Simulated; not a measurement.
# NiSb2: from the listed structure to its properties

Aim: for NiSb2, find the equilibrium cell, compute bands, density of states and charges and compare with the cell as listed.

Computed with an electronic-structure code (DFT PBEsol, scalar-relativistic, plane waves, PAW, unless a step's input says otherwise).

## (1) The system as given

The structure is orthorhombic, space group Pnnm (No. 58). Conventional cell: a = 5.182 Å, b = 6.317 Å, c = 3.840 Å, α = 90.00°, β = 90.00°, γ = 90.00°. Ni (site symmetry 2/m) is surrounded by 6 Sb at 2.54 to 2.57 Å. Sb (site symmetry m) is surrounded by 3 Ni at 2.54 to 2.57 Å and 1 Sb at 2.88 Å.

As a file:

```cif
data_structure
_symmetry_space_group_name_H-M 'Pnnm'
_symmetry_Int_Tables_number 58
_cell_length_a 5.1823
_cell_length_b 6.3168
_cell_length_c 3.8403
_cell_angle_alpha 90.000
_cell_angle_beta 90.000
_cell_angle_gamma 90.000
_cell_volume 125.71
loop_
_atom_site_label
_atom_site_type_symbol
_atom_site_symmetry_multiplicity
_atom_site_Wyckoff_symbol
_atom_site_fract_x
_atom_site_fract_y
_atom_site_fract_z
_atom_site_occupancy
Ni1 Ni 2 a 0.00000 0.00000 0.00000 1
Sb1 Sb 4 g 0.21890 0.35930 0.00000 1
```

Source of the structure: the Crystallography Open Database.

## (2) Probe: one point at the start

The input, input.yaml:

```yaml
crystal:
  lattice:
    - [5.1823, 0.0, 0.0]
    - [0.0, 6.3168, 0.0]
    - [0.0, 0.0, 3.8403]
  atoms:
    - { symbol: Ni, position: [0.0, 0.0, 0.0], spin: 2.0 }
    - { symbol: Ni, position: [0.5, 0.5, 0.5], spin: 2.0 }
    - { symbol: Sb, position: [0.2189, 0.3593, 0.0] }
    - { symbol: Sb, position: [0.7811, 0.6407, 0.0] }
    - { symbol: Sb, position: [0.7189, 0.1407, 0.5] }
    - { symbol: Sb, position: [0.2811, 0.8593, 0.5] }
basis:
  ecutwfc: 420
kpoints:
  mp_grid: { grid: [4, 4, 6] }
hamiltonian:
  xc: pbesol
scf:
  occupations: { method: gaussian, width: 0.1 }
  lower_state_search: "off"
output:
  forces: true
  stress: true
  eigenvalues: true
  populations: true
magnetization:
  spin_polarized: true
```

Started as:

```
dft run input.yaml --threads 1 --pin off --max-ram 2560MiB --backend cpu --events-out ev --progress --plain --runs-dir out
```

Standard output, shortened:

```text
Warning: RAYON_NUM_THREADS=1 ignored (pool sized by the plan → 1); use --threads N
[...]
Pseudopotentials: kind: paw
Pseudopotential: Ni, paw, valence charge 18, recommended cutoff 420 eV (normal), Ni.paw
Pseudopotential: Sb, paw, valence charge 15, recommended cutoff 420 eV (normal), Sb.paw
Functional definition: PBEsol
[...]
Crystal: 6 atoms, lattice volume = 125.714 Å³
Basis set: ecut = 420 eV, 2457 PW (Γ), exchange–correlation on 72×90×54 points (8 copies of the dense FFT grid, shifted against one another)
Bands: 60, of which v1, the nominal top of the filled ones, is band 48 counted from 1 (47 counted from 0)
Symmetry: 8 space group operations
Space group: Pnnm (ITA 58), of the structure as read, at distance tolerance 5.0e-5 Å
Magnetic group: BNS 58.393 (UNI 491), of the structure as read, at distance tolerance 5.0e-5 Å
k-points: 36 of 96
[...]
WARN: the starting moments were not kept: the SCF closed with an absolute magnetisation of 3.6e-6 μB, where they sum to 4 μB in size (2 sites). That is at most 0.1 of that sum. Measured as dr2_m measures the in/out step, that magnetisation stands 1.4e-12 eV from none, at or under the [...]
--- Forces (eV/Å), atoms counted from 1 ---
  atom   1  Ni    -0.00000000     0.00000000     0.00000000
  atom   2  Ni     0.00000000     0.00000000     0.00000000
  atom   3  Sb     0.05383454    -0.09487148     0.00000000
  atom   4  Sb    -0.05383454     0.09487148     0.00000000
  atom   5  Sb     0.05383454     0.09487148     0.00000000
  atom   6  Sb    -0.05383454    -0.09487148     0.00000000
[...]
--- Stress (GPa, compression-positive) ---
       -1.263680       0.000000       0.000000
        0.000000      -1.668689       0.000000
        0.000000       0.000000      -1.523197
  P = ⅓ Tr σ = -1.4852 GPa (-14.852 kbar)
--- Band table (eV; the first three rows and the last of 72) ---
[...]
--- Löwdin populations: 6 sites ---
  site symbol       q [e]    m [muB]
     0     Ni     17.6124     0.0000
     1     Ni     17.6124     0.0000
     2     Sb     15.0521    -0.0000
     3     Sb     15.0521    -0.0000
     4     Sb     15.0521    -0.0000
     5     Sb     15.0521    -0.0000
  spilling = 0.005904 (of n_electrons = 96.000000)
```

Run time: 44 s. Hardware: 1 thread of Arm Neoverse V2, shared host; peak memory 0.63 GiB.

By site:

| atom | Löwdin electrons |
| --- | --- |
| Ni1 | 17.61 |
| Ni2 | 17.61 |
| Sb3 | 15.05 |
| Sb4 | 15.05 |
| Sb5 | 15.05 |
| Sb6 | 15.05 |

The Löwdin counts miss 0.57 of the 96 electrons, which the atomic orbitals do not span, so they are no charges.

The probe gives pressure -1.5 GPa, largest force 0.11 eV/Å, gap on this mesh none (metal). The gap decides the next run's mesh: 8×6×10 points.

(Part 1 of 3 ends here.)
